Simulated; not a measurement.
# An interface of Si on Ge (Germanium)

Program: an electronic-structure code. Level of theory: DFT PBEsol, scalar-relativistic, plane waves, PAW. These are calculated values, not measurements.

## Step 1: Starting point

Symmetry: Fd-3m, No. 227, cubic system. The conventional cell has a = 5.676 Å, b = 5.676 Å, c = 5.676 Å, α = 90.00°, β = 90.00°, γ = 90.00°. Ge (site symmetry -43m) is surrounded by 4 Ge at 2.46 Å.

Coordinates:

```cif
data_structure
_symmetry_space_group_name_H-M 'Fd-3m:1'
_symmetry_Int_Tables_number 227
_cell_length_a 5.6758
_cell_length_b 5.6758
_cell_length_c 5.6758
_cell_angle_alpha 90.000
_cell_angle_beta 90.000
_cell_angle_gamma 90.000
_cell_volume 182.84
loop_
_atom_site_label
_atom_site_type_symbol
_atom_site_symmetry_multiplicity
_atom_site_Wyckoff_symbol
_atom_site_fract_x
_atom_site_fract_y
_atom_site_fract_z
_atom_site_occupancy
Ge1 Ge 8 b 0.00000 0.00000 0.50000 1
```

It is the result of an earlier relaxation at this level (volume 22.86 Å³/atom; gap on the mesh: none (metal)).

## Step 2: The film's bulk: Si

Relaxed beforehand at this level: -621.4925 eV/atom, gap on the mesh 0.46 eV.

```xyz
2
Lattice="0.0000 -2.7168 -2.7168 2.7168 0.0000 -2.7168 2.7168 -2.7168 0.0000" Properties=species:S:1:pos:R:3 pbc="T T T"
Si    0.0000    0.0000    0.0000
Si    1.3584   -1.3584   -1.3584
```

## Step 3: The bulk in the cell of the plane

The input, input.yaml:

```yaml
crystal:
  lattice:
    - [4.0133717227, 0.0, 0.0]
    - [-2.0066858613, 3.4756818667, 0.0]
    - [2.0066858613, 1.1585606222, 3.2769042896]
  atoms:
    - { symbol: Ge, position: [0.0, 0.0, 0.0] }
    - { symbol: Ge, position: [0.5, 0.75, 0.75] }
basis:
  ecutwfc: 420
kpoints:
  mp_grid: { grid: [9, 9, 11] }
hamiltonian:
  xc: pbesol
scf:
  occupations: { method: gaussian, width: 0.1 }
output:
  forces: true
  stress: true
  eigenvalues: true
```

Run with:

```bash
dft run input.yaml --threads 1 --pin off --max-ram 2560MiB --backend cpu --events-out ev --progress --plain --runs-dir out
```

Q: Estimate wall time and peak memory on 1 thread of Intel Xeon 6975P-C (Granite Rapids), shared host.

About 6.5 s, with a peak of 0.48 GiB.
